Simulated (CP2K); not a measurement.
**A workflow on C7H14 (1,trans-3-dimethylcyclopentane)**

We compute a structure relaxation (PM3), then a structure relaxation of C7H14 (1,trans-3-dimethylcyclopentane). 

The calculation is run with CP2K 2026.2.

2 further runs of the same task are left out: 1 that didn't finish, 1 set aside as unsound or not needed.

**Experimental background.**

CRC Handbook of Chemistry and Physics quotes, for the gas at 298.15 K: heat of formation -31.9 kcal/mol.

How close the calculation comes is told below.

## Step 1: Starting point

C7H14: 21 atoms, total charge 0, spin state singlet. SMILES: `C[C@@H]1CC[C@@H](C)C1`. The shape is that of a GFN2-xTB optimisation. This is one conformer, not always the lowest. The run starts from this shape.

Some bond lengths: C1–C2 1.522 Å, C2–C3 1.532 Å, C3–C4 1.523 Å, C4–C5 1.532 Å, C5–C6 1.522 Å, C2–C7 1.542 Å, C5–C7 1.542 Å, C1–H8 1.088 Å, C1–H9 1.088 Å, C1–H10 1.088 Å, C2–H11 1.095 Å, C3–H12 1.089 Å, C3–H13 1.092 Å, C4–H14 1.089 Å, C4–H15 1.092 Å, C5–H16 1.095 Å. Some angles: C1–C2–C3 113.1°, C1–C2–C7 113.1°, C3–C2–C7 104.5°, C2–C3–C4 103.4°, C3–C4–C5 103.4°, C4–C5–C6 113.1°, C4–C5–C7 104.5°, C6–C5–C7 113.1°, C2–C7–C5 106.9°, C1–C2–H11 108.5°.

## Step 2: A geometry optimisation at PM3 (run 1)

molecule.xyz reads:

```xyz
21

C      0.328070    -2.516430     0.428160
C      0.362960    -1.007780     0.629700
C     -0.989530    -0.427610     1.056760
C     -0.894210     1.034290     0.639540
C     -0.236550     0.966590    -0.742890
C      0.457270     2.263000    -1.137540
C      0.727450    -0.233580    -0.653140
H      0.050090    -3.017280     1.353280
H      1.304430    -2.883840     0.119180
H     -0.398380    -2.782080    -0.337400
H      1.098870    -0.778340     1.407070
H     -1.177240    -0.553480     2.122470
H     -1.793300    -0.918960     0.504930
H     -1.862640     1.532670     0.614550
H     -0.245760     1.575950     1.331080
H     -1.011800     0.748100    -1.484420
H     -0.257610     3.082470    -1.171390
H      1.233040     2.514750    -0.416970
H      0.916650     2.167650    -2.119100
H      1.761790     0.108150    -0.614620
H      0.626400    -0.874230    -1.529260
```

run.inp reads:

```
&GLOBAL
  PROJECT_NAME run
  RUN_TYPE GEO_OPT
  PRINT_LEVEL LOW
&END
&MOTION
  &GEO_OPT
    OPTIMIZER LBFGS
    MAX_ITER 100
    MAX_FORCE 4.5E-04
    RMS_FORCE 3.0E-04
  &END
  &PRINT
    &TRAJECTORY
      &EACH
        GEO_OPT 1
      &END
    &END
    &FORCES ON
      &EACH
        GEO_OPT 1
      &END
    &END
    &RESTART OFF
    &END
    &RESTART_HISTORY OFF
    &END
  &END
&END
&FORCE_EVAL
  METHOD QS
  &DFT
    &QS
      METHOD PM3
      EPS_DEFAULT 1.0E-10
      &SE
        &COULOMB
          CUTOFF [angstrom] 50
          RC_RANGE [angstrom] 0
        &END
        &EXCHANGE
          CUTOFF [angstrom] 50
          RC_RANGE [angstrom] 0
        &END
      &END
    &END
    &POISSON
      PERIODIC NONE
      POISSON_SOLVER ANALYTIC
    &END
    &SCF
      SCF_GUESS ATOMIC
      EPS_SCF 1.0E-06
      MAX_SCF 100
      ADDED_MOS 2
      &DIAGONALIZATION
        ALGORITHM STANDARD
      &END
      &MIXING
        METHOD DIRECT_P_MIXING
        ALPHA 0.4
      &END
    &END
    &PRINT
      &MOMENTS
        PERIODIC F
        REFERENCE COM
        MAX_MOMENT 1
      &END
      &MULLIKEN OFF
      &END
      &HIRSHFELD OFF
      &END
    &END
  &END
  &SUBSYS
    &CELL
      ABC 19.6 22.1 20.2
      PERIODIC NONE
    &END
    &TOPOLOGY
      COORD_FILE_NAME molecule.xyz
      COORD_FILE_FORMAT XYZ
      &CENTER_COORDINATES
      &END
    &END
  &END
&END
```

Command:

```
$ OMP_NUM_THREADS=1 cp2k.psmp run.inp > run.out
```

The log of the run:

```text
CP2K| version string:                                       CP2K version 2026.2
[...]
 GLOBAL| Method name                                                        CP2K
[...]
 GLOBAL| Run type                                                        GEO_OPT
[...]
                             - Atoms:                                         21
[...]
                             - Spherical basis functions:                     42
[...]
 Number of electrons:                                                         42
[...]
     1 P_Mix/Diag. 0.40E+00    0.0     0.81264247       -25.3151563072 -2.53E+01
[...]
  *** SCF run converged in    15 steps ***
[...]
 ENERGY| Total FORCE_EVAL ( QS ) energy [hartree]            -38.461655463367777
[...]
 OPT| Step number                                                              1
[...]
 OPT| Total energy [hartree]                                      -38.4631997567
[...]
 OPT| Step number                                                             26
[...]
 OPT| Total energy [hartree]                                      -38.4653461773
[...]
 OPT| Step number                                                             27
[...]
 OPT| Total energy [hartree]                                      -38.4653476904
[...]
 ***                    GEOMETRY OPTIMIZATION COMPLETED                      ***
[...]
     7 DIIS/Diag.  0.38E-06    0.0     0.00000081       -38.4653476903 -3.29E-08
  *** SCF run converged in     7 steps ***
  Core-core repulsion energy [eV]:                           4319.25203211327971
  Core Hamiltonian energy [eV]:                             -1532.38505835086062
  Two-electron integral energy [eV]:                        -7667.12462988081734
  Electronic energy [eV]:                                   -5365.94737329127020
  Total energy [eV]:                                        -1046.69534117798980
  Atomic reference energy [eV]:                              1045.14034062538212
  Heat of formation [kcal/mol]:                               -35.85916746315733
[...]
 SE_DIPOLE| Moment [Debye]         -0.00974880       0.00318499       0.00892856
 SE_DIPOLE| Derivative [a.u.]       0.00000000       0.00000000       0.00000000
 ENERGY| Total FORCE_EVAL ( QS ) energy [hartree]            -38.465347690349077
[...]
```

Wall time 1.1 s (1 thread of Arm Neoverse V1, shared host).

Steps, from the record of the run:

```csv
step,energy from the first frame kept (eV),largest force (eV/Å)
1,0.0000,0.2991
3,-0.0165,0.1588
5,-0.0214,0.1148
7,-0.0249,0.1172
9,-0.0308,0.2370
11,-0.0377,0.1087
13,-0.0454,0.1526
15,-0.0515,0.1104
17,-0.0539,0.0653
19,-0.0561,0.0659
21,-0.0576,0.0343
23,-0.0580,0.0318
25,-0.0583,0.0586
27,-0.0584,0.0132
28,-0.0584,0.0132
```

After the run. Some bond lengths: C1–C2 1.515 Å, C2–C3 1.532 Å, C3–C4 1.522 Å, C4–C5 1.532 Å, C5–C6 1.515 Å, C2–C7 1.535 Å, C5–C7 1.535 Å, C1–H8 1.098 Å, C1–H9 1.098 Å, C1–H10 1.099 Å, C2–H11 1.116 Å, C3–H12 1.105 Å, C3–H13 1.107 Å, C4–H14 1.105 Å, C4–H15 1.107 Å, C5–H16 1.116 Å. Some angles: C1–C2–C3 112.3°, C1–C2–C7 112.2°, C3–C2–C7 106.2°, C2–C3–C4 105.8°, C3–C4–C5 105.8°, C4–C5–C6 112.3°, C4–C5–C7 106.1°, C6–C5–C7 112.2°, C2–C7–C5 107.6°, C1–C2–H11 108.3°.

## Step 3: A geometry optimisation at PM3 (run 2)

molecule.xyz reads:

```xyz
21

C     -2.659640    -0.550416     1.633854
C     -2.311043     0.377127     0.477997
C     -2.239282    -0.345694    -0.871294
C     -1.352840     0.563785    -1.712352
C     -0.236550     0.966590    -0.742890
C      0.457270     2.263000    -1.137540
C     -0.929517     1.044552     0.632420
H     -3.632526    -1.010162     1.472310
H     -2.692430     0.001557     2.570863
H     -1.917505    -1.341150     1.725280
H     -3.078711     1.154962     0.413437
H     -3.223675    -0.503327    -1.310542
H     -1.758778    -1.317845    -0.744700
H     -0.969241     0.073945    -2.606652
H     -1.913867     1.449102    -2.018251
H      0.509667     0.165737    -0.722624
H     -0.257610     3.082470    -1.171390
H      1.233040     2.514750    -0.416970
H      0.916650     2.167650    -2.119100
H     -1.037479     2.082123     0.948510
H     -0.338229     0.530861     1.390530
```

run.inp reads:

```
&GLOBAL
 PROJECT run
 RUN_TYPE GEO_OPT
 PRINT_LEVEL LOW
&END GLOBAL

&MOTION
 &GEO_OPT
  OPTIMIZER LBFGS
  MAX_ITER 100
  MAX_FORCE 4.5E-04
  RMS_FORCE 3.0E-04
 &END GEO_OPT
 &PRINT
  &TRAJECTORY
   &EACH
    GEO_OPT 1
   &END EACH
  &END TRAJECTORY
  &FORCES ON
   &EACH
    GEO_OPT 1
   &END EACH
  &END FORCES
  &RESTART OFF
  &END RESTART
  &RESTART_HISTORY OFF
  &END RESTART_HISTORY
 &END PRINT
&END MOTION

&FORCE_EVAL
 METHOD QUICKSTEP
 &DFT
  CHARGE 0
  MULTIPLICITY 1
  &QS
   METHOD PM3
   EPS_DEFAULT 1.0E-10
   &SE
    &COULOMB
     CUTOFF [angstrom] 50
     RC_RANGE [angstrom] 0
    &END COULOMB
    &EXCHANGE
     CUTOFF [angstrom] 50
     RC_RANGE [angstrom] 0
    &END EXCHANGE
   &END SE
  &END QS
  &POISSON
   PERIODIC NONE
   POISSON_SOLVER ANALYTIC
  &END POISSON
  &SCF
   SCF_GUESS ATOMIC
   EPS_SCF 1.0E-06
   MAX_SCF 100
   ADDED_MOS 2
   &DIAGONALIZATION
    ALGORITHM STANDARD
   &END DIAGONALIZATION
   &MIXING
    METHOD DIRECT_P_MIXING
    ALPHA 0.4
   &END MIXING
  &END SCF
  &PRINT
   &MOMENTS
    PERIODIC F
    REFERENCE COM
    MAX_MOMENT 1
   &END MOMENTS
   &MULLIKEN OFF
   &END MULLIKEN
   &HIRSHFELD OFF
   &END HIRSHFELD
  &END PRINT
 &END DFT
 &SUBSYS
  &CELL
   ABC [angstrom] 20.9 20.4 21.2
   PERIODIC NONE
  &END CELL
  &TOPOLOGY
   COORD_FILE_NAME molecule.xyz
   COORD_FILE_FORMAT XYZ
   &CENTER_COORDINATES
   &END CENTER_COORDINATES
  &END TOPOLOGY
 &END SUBSYS
&END FORCE_EVAL
```

Command:

```
$ OMP_NUM_THREADS=1 cp2k.psmp -i run.inp > run.out 2>&1
```

The log of the run:

```text
CP2K| version string:                                       CP2K version 2026.2
[...]
 GLOBAL| Method name                                                        CP2K
[...]
 GLOBAL| Run type                                                        GEO_OPT
[...]
                             - Atoms:                                         21
[...]
                             - Spherical basis functions:                     42
[...]
 Number of electrons:                                                         42
[...]
     1 P_Mix/Diag. 0.40E+00    0.0     0.79742363       -25.3151545043 -2.53E+01
[...]
  *** SCF run converged in    15 steps ***
[...]
 ENERGY| Total FORCE_EVAL ( QS ) energy [hartree]            -38.461654490064490
[...]
 OPT| Step number                                                              1
[...]
 OPT| Total energy [hartree]                                      -38.4631983728
[...]
 OPT| Step number                                                             26
[...]
 OPT| Total energy [hartree]                                      -38.4653472145
[...]
 OPT| Step number                                                             27
[...]
 OPT| Total energy [hartree]                                      -38.4653487170
[...]
 ***                    GEOMETRY OPTIMIZATION COMPLETED                      ***
[...]
     7 DIIS/Diag.  0.31E-06    0.0     0.00000073       -38.4653487170 -2.72E-08
  *** SCF run converged in     7 steps ***
  Core-core repulsion energy [eV]:                           4319.19846484027948
  Core Hamiltonian energy [eV]:                             -1532.38189434681976
  Two-electron integral energy [eV]:                        -7667.02387921664558
  Electronic energy [eV]:                                   -5365.89383395514233
  Total energy [eV]:                                        -1046.69536911486284
  Atomic reference energy [eV]:                              1045.14034062538212
  Heat of formation [kcal/mol]:                               -35.85981170280522
[...]
 SE_DIPOLE| Moment [Debye]         -0.00513051      -0.00538584      -0.01120235
 SE_DIPOLE| Derivative [a.u.]       0.00000000       0.00000000       0.00000000
 ENERGY| Total FORCE_EVAL ( QS ) energy [hartree]            -38.465348717010315
[...]
```

It took 1.1 s on 1 thread of Arm Neoverse V1, shared host.

Step by step:

```csv
step,energy from the first frame kept (eV),largest force (eV/Å)
1,0.0000,0.2994
3,-0.0165,0.1589
5,-0.0214,0.1151
7,-0.0250,0.1172
9,-0.0308,0.2346
11,-0.0378,0.1083
13,-0.0454,0.1540
15,-0.0515,0.1071
17,-0.0540,0.0672
19,-0.0562,0.0656
21,-0.0577,0.0348
23,-0.0581,0.0308
25,-0.0584,0.0524
27,-0.0585,0.0127
28,-0.0585,0.0127
```

After the run. Some bond lengths: C1–C2 1.515 Å, C2–C3 1.532 Å, C3–C4 1.522 Å, C4–C5 1.532 Å, C5–C6 1.515 Å, C2–C7 1.535 Å, C5–C7 1.535 Å, C1–H8 1.098 Å, C1–H9 1.098 Å, C1–H10 1.099 Å, C2–H11 1.116 Å, C3–H12 1.105 Å, C3–H13 1.107 Å, C4–H14 1.105 Å, C4–H15 1.107 Å, C5–H16 1.116 Å. Some angles: C1–C2–C3 112.3°, C1–C2–C7 112.2°, C3–C2–C7 106.2°, C2–C3–C4 105.8°, C3–C4–C5 105.8°, C4–C5–C6 112.3°, C4–C5–C7 106.1°, C6–C5–C7 112.2°, C2–C7–C5 107.6°, C1–C2–H11 108.3°.

## Step 4: What came out

| quantity | value |
| --- | --- |
| run 1, PM3: total energy at the end | -38.46535 Eh |
| run 1, PM3: dipole moment | 0.01 D |
| run 1, PM3: heat of formation | -35.9 kcal/mol |
| run 2, PM3: total energy at the end | -38.46535 Eh |

In words: The optimisation (run 1, PM3) took 27 steps. The optimisation (run 2, PM3) took 27 steps. The measured heat of formation at 298 K is -31.9 kcal/mol (CRC Handbook of Chemistry and Physics); the method is off by -3.9 kcal/mol.
